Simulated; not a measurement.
Geometry optimisation, DFT r2SCAN, scalar-relativistic, plane waves, PAW.

Input file:

```yaml
accuracy: low
crystal:
  lattice:
    - [5.36991, 0.0, 0.0]
    - [0.0, 9.579, 0.0]
    - [0.0, 0.0, 15.027433]
  atoms:
    - { symbol: Ti, position: [0.0, 0.0, 0.066545] }
    - { symbol: Ti, position: [0.75, 0.75, 0.1558801] }
    - { symbol: O, position: [0.0, 0.7922, 0.066545] }
    - { symbol: O, position: [0.75, 0.5422, 0.1558801] }
    - { symbol: O, position: [0.75, 0.9578, 0.1558801] }
    - { symbol: O, position: [0.5, 0.7078, 0.066545] }
    - { symbol: Ti, position: [0.5, 0.5, 0.066545] }
    - { symbol: Ti, position: [0.25, 0.25, 0.1558801] }
    - { symbol: O, position: [0.5, 0.2922, 0.066545] }
    - { symbol: O, position: [0.25, 0.0422, 0.1558801] }
    - { symbol: O, position: [0.25, 0.4578, 0.1558801] }
    - { symbol: O, position: [0.0, 0.2078, 0.066545] }
    - { symbol: Ti, position: [0.5, 0.0, 0.2452152] }
    - { symbol: Ti, position: [0.25, 0.75, 0.3345503] }
    - { symbol: O, position: [0.5, 0.7922, 0.2452152] }
    - { symbol: O, position: [0.25, 0.5422, 0.3345503] }
    - { symbol: O, position: [0.25, 0.9578, 0.3345503] }
    - { symbol: O, position: [0.0, 0.7078, 0.2452152] }
    - { symbol: Ti, position: [0.0, 0.5, 0.2452152] }
    - { symbol: Ti, position: [0.75, 0.25, 0.3345503] }
    - { symbol: O, position: [0.0, 0.2922, 0.2452152] }
    - { symbol: O, position: [0.75, 0.0422, 0.3345503] }
    - { symbol: O, position: [0.75, 0.4578, 0.3345503] }
    - { symbol: O, position: [0.5, 0.2078, 0.2452152] }
    - { symbol: H, position: [0.7999726, 0.2527661, 0.4636476], spin: 1.0 }
magnetization:
  spin_polarized: true
basis:
  ecutwfc: 500.0
kpoints:
  mp_grid: { grid: [2, 1, 1] }
hamiltonian:
  xc: r2scan
  pseudopotentials: { kind: paw, paw: { folder: soft_1 } }
scf:
  occupations: { method: fermi_dirac, width: 0.02 }
  lower_state_search: "off"
relax:
  f_tol: 0.08
  max_steps: 25
  adjacent_minimum: "off"
  constraints: [{ sites: [0, 2, 5, 6, 8, 11] }]
```

Command:

```bash
$ dft run input.yaml --threads 4 --pin off --max-ram 10240MiB --backend cpu --events-out ev --progress --plain --runs-dir out
```

Problem. Where does it end, and by what steps?

Solution. It did not converge within its limit. The force dipped under the threshold on the way, but the program's further checks kept it going. Limits of this set-up: coarse k mesh, thin slab, slab without dipole correction, a typed lattice constant that wasn't relaxed here, low accuracy level. After 24 steps the energy has fallen by 6.999 eV; H25 moved furthest, 2.69 Å. Parted: Ti20–H25 (1.96 → 2.79 Å). Joined: O23–H25 (2.77 → 0.99 Å).

```json
{"step": "0", "energy less start (eV)": "0.0000", "largest force component (eV/Å)": "5.219", "accepted": "yes"}
{"step": "1", "energy less start (eV)": "-2.6627", "largest force component (eV/Å)": "3.035", "accepted": "yes"}
{"step": "2", "energy less start (eV)": "-4.6508", "largest force component (eV/Å)": "1.238", "accepted": "yes"}
{"step": "3", "energy less start (eV)": "-4.9163", "largest force component (eV/Å)": "0.624", "accepted": "yes"}
{"step": "4", "energy less start (eV)": "-5.0204", "largest force component (eV/Å)": "0.126", "accepted": "yes"}
{"step": "5", "energy less start (eV)": "-5.0288", "largest force component (eV/Å)": "0.074", "accepted": "yes"}
{"step": "6", "energy less start (eV)": "-5.0491", "largest force component (eV/Å)": "0.129", "accepted": "yes"}
{"step": "7", "energy less start (eV)": "-5.0717", "largest force component (eV/Å)": "0.115", "accepted": "yes"}
{"step": "8", "energy less start (eV)": "-5.0979", "largest force component (eV/Å)": "0.175", "accepted": "yes"}
{"step": "9", "energy less start (eV)": "-5.1309", "largest force component (eV/Å)": "0.188", "accepted": "yes"}
{"step": "10", "energy less start (eV)": "-5.1974", "largest force component (eV/Å)": "0.450", "accepted": "yes"}
{"step": "11", "energy less start (eV)": "-5.4733", "largest force component (eV/Å)": "1.608", "accepted": "yes"}
{"step": "12", "energy less start (eV)": "-6.0118", "largest force component (eV/Å)": "1.269", "accepted": "yes"}
{"step": "13", "energy less start (eV)": "-6.1792", "largest force component (eV/Å)": "3.259", "accepted": "yes"}
{"step": "14", "energy less start (eV)": "-6.2402", "largest force component (eV/Å)": "3.125", "accepted": "yes"}
{"step": "15", "energy less start (eV)": "-6.4704", "largest force component (eV/Å)": "1.448", "accepted": "yes"}
{"step": "16", "energy less start (eV)": "-6.5403", "largest force component (eV/Å)": "1.788", "accepted": "yes"}
{"step": "17", "energy less start (eV)": "-6.7578", "largest force component (eV/Å)": "0.830", "accepted": "yes"}
{"step": "18", "energy less start (eV)": "-6.8702", "largest force component (eV/Å)": "0.902", "accepted": "yes"}
{"step": "19", "energy less start (eV)": "-6.9070", "largest force component (eV/Å)": "0.675", "accepted": "yes"}
{"step": "20", "energy less start (eV)": "-6.8000", "largest force component (eV/Å)": "1.140", "accepted": "no"}
{"step": "21", "energy less start (eV)": "-6.9453", "largest force component (eV/Å)": "0.237", "accepted": "yes"}
{"step": "22", "energy less start (eV)": "-6.9563", "largest force component (eV/Å)": "0.137", "accepted": "yes"}
{"step": "23", "energy less start (eV)": "-6.9781", "largest force component (eV/Å)": "0.765", "accepted": "yes"}
{"step": "24", "energy less start (eV)": "-6.9987", "largest force component (eV/Å)": "1.190", "accepted": "yes"}
```

```xyz
25
Lattice="5.3699 0.0000 0.0000 0.0000 9.5790 0.0000 0.0000 0.0000 15.0274" Properties=species:S:1:pos:R:3
Ti 0.000 0.000 1.000
Ti 4.022 7.203 2.061
O 0.000 7.588 1.000
O 4.048 5.066 2.197
O 3.987 9.279 2.184
O 2.685 6.780 1.000
Ti 2.685 4.790 1.000
Ti 1.342 2.361 2.070
O 2.685 2.799 1.000
O 1.386 0.318 2.203
O 1.305 4.514 2.197
O 0.000 1.991 1.000
Ti 2.652 -0.023 3.744
Ti 1.330 7.195 4.586
O 2.745 7.566 3.572
O 1.326 5.378 4.985
O 1.425 8.991 5.032
O -0.114 6.782 3.598
Ti 0.110 4.807 3.651
Ti 4.027 2.288 4.602
O 0.040 2.825 3.588
O 4.024 0.564 4.988
O 4.101 4.146 5.211
O 2.564 2.015 3.651
H 3.622 4.761 5.829
```

The run took 17 min on 4 threads of AMD EPYC 7R43 64-Core Processor (Zen 3), on a shared host, peak memory 3.1 GiB.
